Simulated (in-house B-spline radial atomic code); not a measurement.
# Sg⁶⁸⁺: excited configurations

Wanted: excitation energies of Sg⁶⁸⁺ as differences of total energies (ΔSCF).

Method: Dirac-Hartree-Fock, average of configuration, Fermi nucleus, basis-set limit. Code: in-house B-spline radial atomic code version 1.

## 1. The atom as given

| Property | Result |
| --- | --- |
| element | seaborgium (Z = 106) |
| charge | +68 |
| electrons | 38 |
| configuration | [Kr] 4d2 |
| Hamiltonian | Dirac-Coulomb |
| nucleus | Fermi, rms radius 5.967 fm |

The outer shells:

[Kr] 4d2
```
[Kr] core
4d [↑ ][↑ ][  ][  ][  ]
```

The boxes draw the filling by Hund's rule, which heavy ions in jj coupling don't follow; these runs average over all states of the configuration.

The run's settings:

```ini
Z = 106
electrons = 38.0
configuration = [Kr] 4d2
hamiltonian = dirac
method = hf
spin_polarised = False
nucleus = fermi
rms_radius = 5.966643181944908
mass_number = 269
atomic_mass = 269.128495
speed_of_light = 137.035999084
```

From the earlier run of the reference: total energy -36654.805824 hartree. Levels, eight at most:

```
orbital  occupation  energy (eV)  <r> (bohr)
  3p3/2           4     -10520.0      0.1284
  3d3/2           4     -9842.86      0.1099
  3d5/2           6     -9479.51      0.1156
  4s1/2           2     -6129.98      0.2344
  4p1/2           2     -5909.65      0.2290
  4p3/2           4     -5236.39      0.2589
  4d3/2         0.8     -4944.95      0.2454
  4d5/2         1.2     -4819.78      0.2532
```

## 2. Configuration [Ar] 3d9 4s2 4p6 4d2 8g1

The settings differ from step 1 so:

```diff
@@ -2,3 +2,3 @@
 electrons = 38.0
-configuration = [Kr] 4d2
+configuration = [Ar] 3d9 4s2 4p6 4d2 8g1
 hamiltonian = dirac
```

The program writes no log. Results of the run, from its result record (rounded, main fields):

```text
{
  "status": "converged",
  "iterations": 8,
  "energy [hartree]": {"total": -36339.3458849, "kinetic": 50401.5803954, "nuclear": -92095.0423153, "coulomb": 5768.98422724, "exact_exchange": -414.868192268},
  "breit [hartree]": {"gaunt": 67.46061, "retardation": -6.715056, "frequency_dependence": -1.992958},
  "qed [hartree]": {"self_energy": 65.08669, "uehling": -20.79938, "wichmann_kroll": 1.268455},
  "recoil [hartree]": 0.04124727,
  "total_with_corrections [hartree]": -36234.9962788,
  "orbitals [hartree, bohr; first row names the columns]": [
    ["name", "occ", "eps", "<r>"],
    ["1s1/2", 2.0, -6271.0522, 0.010878],
    ["2s1/2", 2.0, -1381.9399, 0.044628],
    ["2p1/2", 2.0, -1344.8758, 0.035237],
    ["2p3/2", 4.0, -1051.0309, 0.047471],
    ["3s1/2", 2.0, -482.07399, 0.11572],
    ["3p1/2", 2.0, -465.483, 0.10752],
    ["3p3/2", 4.0, -392.03412, 0.12788],
    ["3d3/2", 3.6, -367.93416, 0.10931],
    ["3d5/2", 5.4, -354.43632, 0.11502],
    ["4s1/2", 2.0, -228.72219, 0.23302],
    ["4p1/2", 2.0, -220.71371, 0.22744],
    ["4p3/2", 4.0, -195.57393, 0.25699],
    ["4d3/2", 0.8, -185.0545, 0.24329],
    ["4d5/2", 1.2, -180.35704, 0.25095],
    ["8g7/2", 0.44444, -38.004643, 1.214],
    ["8g9/2", 0.55556, -37.926286, 1.217]
  ],
  "sum_r [bohr^k]": {"-1": 869.3297, "1": 6.004304, "2": 2.640887},
  "energy_minus_base [hartree]": 315.459939,
  "energy_minus_base_with_corrections [hartree]": 314.962399
}
```

It took 0.88 s on 1 thread, shared host.

energy_minus_base is the energy less that of the reference run.

## 3. Configuration [Kr] 4d1 8s1

The settings differ from step 2 so:

```diff
@@ -2,3 +2,3 @@
 electrons = 38.0
-configuration = [Ar] 3d9 4s2 4p6 4d2 8g1
+configuration = [Kr] 4d1 8s1
 hamiltonian = dirac
```

Result record:

```text
{
  "status": "converged",
  "iterations": 8,
  "energy [hartree]": {"total": -36520.7826349, "kinetic": 50588.4598965, "nuclear": -92561.6591942, "coulomb": 5878.0488118, "exact_exchange": -425.632148966},
  "breit [hartree]": {"gaunt": 67.89474, "retardation": -6.760561, "frequency_dependence": -1.993283},
  "qed [hartree]": {"self_energy": 65.09481, "uehling": -20.80135, "wichmann_kroll": 1.268522},
  "recoil [hartree]": 0.04126202,
  "total_with_corrections [hartree]": -36416.038492,
  "orbitals [hartree, bohr; first row names the columns]": [
    ["name", "occ", "eps", "<r>"],
    ["1s1/2", 2.0, -6266.645, 0.010878],
    ["2s1/2", 2.0, -1377.7108, 0.04464],
    ["2p1/2", 2.0, -1340.5762, 0.035248],
    ["2p3/2", 4.0, -1046.8701, 0.047497],
    ["3s1/2", 2.0, -479.43509, 0.11596],
    ["3p1/2", 2.0, -462.73756, 0.10778],
    ["3p3/2", 4.0, -389.69784, 0.12824],
    ["3d3/2", 4.0, -364.9147, 0.10975],
    ["3d5/2", 6.0, -351.52585, 0.1155],
    ["4s1/2", 2.0, -227.64683, 0.2338],
    ["4p1/2", 2.0, -219.53442, 0.22833],
    ["4p3/2", 4.0, -194.62087, 0.25799],
    ["4d3/2", 0.4, -184.10542, 0.24442],
    ["4d5/2", 0.6, -179.46448, 0.25208],
    ["8s1/2", 1.0, -44.904559, 1.1529]
  ],
  "sum_r [bohr^k]": {"-1": 873.7319, "1": 5.822104, "2": 2.401213},
  "energy_minus_base [hartree]": 134.023189,
  "energy_minus_base_with_corrections [hartree]": 133.920185
}
```

It took 0.58 s on 1 thread, shared host.

## 4. Run with [Kr] 4d1 8p1

The settings differ from step 3 so:

```diff
@@ -2,3 +2,3 @@
 electrons = 38.0
-configuration = [Kr] 4d1 8s1
+configuration = [Kr] 4d1 8p1
 hamiltonian = dirac
```

Result record:

```text
{
  "status": "converged",
  "iterations": 8,
  "energy [hartree]": {"total": -36518.4558677, "kinetic": 50581.2536862, "nuclear": -92550.9445015, "coulomb": 5876.84502093, "exact_exchange": -425.61007335},
  "breit [hartree]": {"gaunt": 67.89977, "retardation": -6.76196, "frequency_dependence": -1.995571},
  "qed [hartree]": {"self_energy": 65.06996, "uehling": -20.79177, "wichmann_kroll": 1.268011},
  "recoil [hartree]": 0.04123808,
  "total_with_corrections [hartree]": -36413.726187,
  "orbitals [hartree, bohr; first row names the columns]": [
    ["name", "occ", "eps", "<r>"],
    ["1s1/2", 2.0, -6266.6708, 0.010878],
    ["2s1/2", 2.0, -1377.733, 0.044641],
    ["2p1/2", 2.0, -1340.6065, 0.035248],
    ["2p3/2", 4.0, -1046.9007, 0.047497],
    ["3s1/2", 2.0, -479.46226, 0.11597],
    ["3p1/2", 2.0, -462.77248, 0.10778],
    ["3p3/2", 4.0, -389.73273, 0.12824],
    ["3d3/2", 4.0, -364.94818, 0.10975],
    ["3d5/2", 6.0, -351.55951, 0.1155],
    ["4s1/2", 2.0, -227.67518, 0.23381],
    ["4p1/2", 2.0, -219.57004, 0.22832],
    ["4p3/2", 4.0, -194.65607, 0.25799],
    ["4d3/2", 0.4, -184.13968, 0.24442],
    ["4d5/2", 0.6, -179.4987, 0.25207],
    ["8p1/2", 0.33333, -44.117968, 1.1594],
    ["8p3/2", 0.66667, -41.807695, 1.2243]
  ],
  "sum_r [bohr^k]": {"-1": 873.6305, "1": 5.871873, "2": 2.535824},
  "energy_minus_base [hartree]": 136.349956,
  "energy_minus_base_with_corrections [hartree]": 136.23249
}
```

Run time: 0.62 s. Hardware: 1 thread, shared host.

## 5. Configuration [Ar] 3d9 4s2 4p6 4d2 8s1

The settings differ from step 4 so:

```diff
@@ -2,3 +2,3 @@
 electrons = 38.0
-configuration = [Kr] 4d1 8p1
+configuration = [Ar] 3d9 4s2 4p6 4d2 8s1
 hamiltonian = dirac
```

Result record:

```text
{
  "status": "converged",
  "iterations": 8,
  "energy [hartree]": {"total": -36346.3537388, "kinetic": 50417.3511361, "nuclear": -92119.4558773, "coulomb": 5770.73603236, "exact_exchange": -414.985029976},
  "breit [hartree]": {"gaunt": 67.49137, "retardation": -6.719521, "frequency_dependence": -1.992463},
  "qed [hartree]": {"self_energy": 65.11739, "uehling": -20.80982, "wichmann_kroll": 1.269035},
  "recoil [hartree]": 0.04125013,
  "total_with_corrections [hartree]": -36241.9564999,
  "orbitals [hartree, bohr; first row names the columns]": [
    ["name", "occ", "eps", "<r>"],
    ["1s1/2", 2.0, -6270.9172, 0.010878],
    ["2s1/2", 2.0, -1381.864, 0.044628],
    ["2p1/2", 2.0, -1344.7816, 0.035238],
    ["2p3/2", 4.0, -1050.952, 0.047472],
    ["3s1/2", 2.0, -482.04801, 0.11572],
    ["3p1/2", 2.0, -465.4459, 0.10753],
    ["3p3/2", 4.0, -392.00587, 0.12789],
    ["3d3/2", 3.6, -367.89722, 0.10932],
    ["3d5/2", 5.4, -354.40219, 0.11502],
    ["4s1/2", 2.0, -228.71352, 0.23301],
    ["4p1/2", 2.0, -220.6979, 0.22744],
    ["4p3/2", 4.0, -195.5573, 0.25699],
    ["4d3/2", 0.8, -185.03602, 0.24329],
    ["4d5/2", 1.2, -180.33861, 0.25095],
    ["8s1/2", 1.0, -44.968995, 1.1513]
  ],
  "sum_r [bohr^k]": {"-1": 869.5603, "1": 5.93999, "2": 2.446112},
  "energy_minus_base [hartree]": 308.452085,
  "energy_minus_base_with_corrections [hartree]": 308.002177
}
```

Wall time 0.63 s (1 thread, shared host).

Radial density 4πr²n(r) and radial functions P(r) = rR(r):

```
r (bohr)      4πr²n   3d5/2    4d5/2    8s1/2
 0.00127      66.79  0.0002   0.0002   0.1681
 0.00195      100.4  0.0007   0.0005   0.1988
 0.00297      138.6  0.0024   0.0017   0.2190
 0.00454      171.4  0.0079   0.0056   0.2136
 0.00695      181.8  0.0252   0.0176   0.1584
  0.0106      165.6  0.0756   0.0526   0.0324
  0.0162      156.6  0.2146   0.1484  -0.1557
  0.0248      191.7  0.5557   0.3792  -0.3069
  0.0379      203.7  1.2442   0.8216  -0.2154
  0.0579      157.8  2.2598   1.3668   0.1974
  0.0885      184.2  3.0200   1.3629   0.4038
   0.135      127.3  2.5718  -0.0641  -0.2416
   0.207      67.61  1.1115  -2.0360  -0.3376
   0.316      33.58  0.1788  -1.8590   0.6449
   0.483      1.864  0.0065  -0.4432  -0.7078
   0.738     0.6300  0.0000  -0.0182   0.7927
    1.13     0.9212  0.0000  -0.0001  -0.9597
    1.72     0.2339  0.0000   0.0000  -0.4836
    2.64  1.673e-05  0.0000   0.0000  -0.0041
    4.03  4.909e-09  0.0000   0.0000   0.0001
```

On the record's full grid the radial density has clear maxima near r = 0.0069, 0.031, 0.088, 0.74, 1.4 bohr.

X-ray form factor of the spherical density:

```
sinθ/λ (1/Å)  f (electrons)
           0         38.000
         0.1         37.824
         0.2         37.348
         0.3         36.692
         0.4         35.980
         0.6         34.568
         0.8         32.957
           1         30.964
         1.4         26.691
         1.8         22.666
         2.5         17.299
           4         11.037
           6          6.533
```

## 6. [Ar] 3d10 4s2 4p5 4d2 7f1

The settings differ from step 5 so:

```diff
@@ -2,3 +2,3 @@
 electrons = 38.0
-configuration = [Ar] 3d9 4s2 4p6 4d2 8s1
+configuration = [Ar] 3d10 4s2 4p5 4d2 7f1
 hamiltonian = dirac
```

Result record:

```text
{
  "status": "converged",
  "iterations": 8,
  "energy [hartree]": {"total": -36505.2646757, "kinetic": 50529.984167, "nuclear": -92497.1884156, "coulomb": 5883.88268674, "exact_exchange": -421.943113798},
  "breit [hartree]": {"gaunt": 67.67975, "retardation": -6.736387, "frequency_dependence": -1.976611},
  "qed [hartree]": {"self_energy": 65.00387, "uehling": -20.77995, "wichmann_kroll": 1.26709},
  "recoil [hartree]": 0.04126376,
  "total_with_corrections [hartree]": -36400.7656503,
  "orbitals [hartree, bohr; first row names the columns]": [
    ["name", "occ", "eps", "<r>"],
    ["1s1/2", 2.0, -6266.9244, 0.010877],
    ["2s1/2", 2.0, -1377.4788, 0.044637],
    ["2p1/2", 2.0, -1340.415, 0.035246],
    ["2p3/2", 4.0, -1046.6133, 0.047497],
    ["3s1/2", 2.0, -479.0927, 0.11598],
    ["3p1/2", 2.0, -462.37821, 0.10788],
    ["3p3/2", 4.0, -389.35401, 0.1284],
    ["3d3/2", 4.0, -364.61249, 0.10975],
    ["3d5/2", 6.0, -351.22638, 0.11551],
    ["4s1/2", 2.0, -227.17073, 0.23384],
    ["4p1/2", 1.6667, -219.3322, 0.22828],
    ["4p3/2", 3.3333, -194.45238, 0.25787],
    ["4d3/2", 0.8, -183.72929, 0.24452],
    ["4d5/2", 1.2, -179.09406, 0.25214],
    ["7f5/2", 0.42857, -51.248575, 0.9218],
    ["7f7/2", 0.57143, -50.994523, 0.92708]
  ],
  "sum_r [bohr^k]": {"-1": 873.1232, "1": 5.595573, "2": 1.888065},
  "energy_minus_base [hartree]": 149.541148,
  "energy_minus_base_with_corrections [hartree]": 149.193027
}
```

Wall time 0.8 s (1 thread, shared host).

## 7. Energies above the reference

| net move | configuration | energy above the reference (eV) | with Breit, QED, recoil (eV) | largest <r> (bohr) |
| --- | --- | --- | --- | --- |
| 4d → 8s | [Kr] 4d1 8s1 | 3646.96 | 3644.15 | 1.15 |
| 4d → 8p | [Kr] 4d1 8p1 | 3710.27 | 3707.07 | 1.22 |
| 4p → 7f | [Ar] 3d10 4s2 4p5 4d2 7f1 | 4069.22 | 4059.75 | 0.927 |
| 3d → 8s | [Ar] 3d9 4s2 4p6 4d2 8s1 | 8393.41 | 8381.17 | 1.15 |
| 3d → 8g | [Ar] 3d9 4s2 4p6 4d2 8g1 | 8584.10 | 8570.56 | 1.22 |

Quantum defects of the promoted electron, δ = n − ζ/√(−2ε) with ζ = 69 and ε its orbital energy in hartree:

| promotion | δ |
| --- | --- |
| 4d → 8s | 0.719 |
| 4d → 8p | 0.523 |
| 4p → 7f | 0.175 |
| 3d → 8s | 0.724 |
| 3d → 8g | 0.081 |

**Reading.** The lowest of them is 4d → 8s at 3646.96 eV and the highest 3d → 8g at 8584.10 eV. Koopmans' estimate of the ionisation threshold is 4819.78 eV; 2 configurations exceed it by over 2 % and could autoionise. Of those tabulated, the defect is largest for 8s (0.72) and least for 8g (0.08); at this charge much of the defect is relativistic. Two partly filled shells share a symmetry and can mix in the average, which may lower the energy, for: 3d → 8s; 3d → 8g. These are averages over configurations, without correlation, not spectroscopic levels.
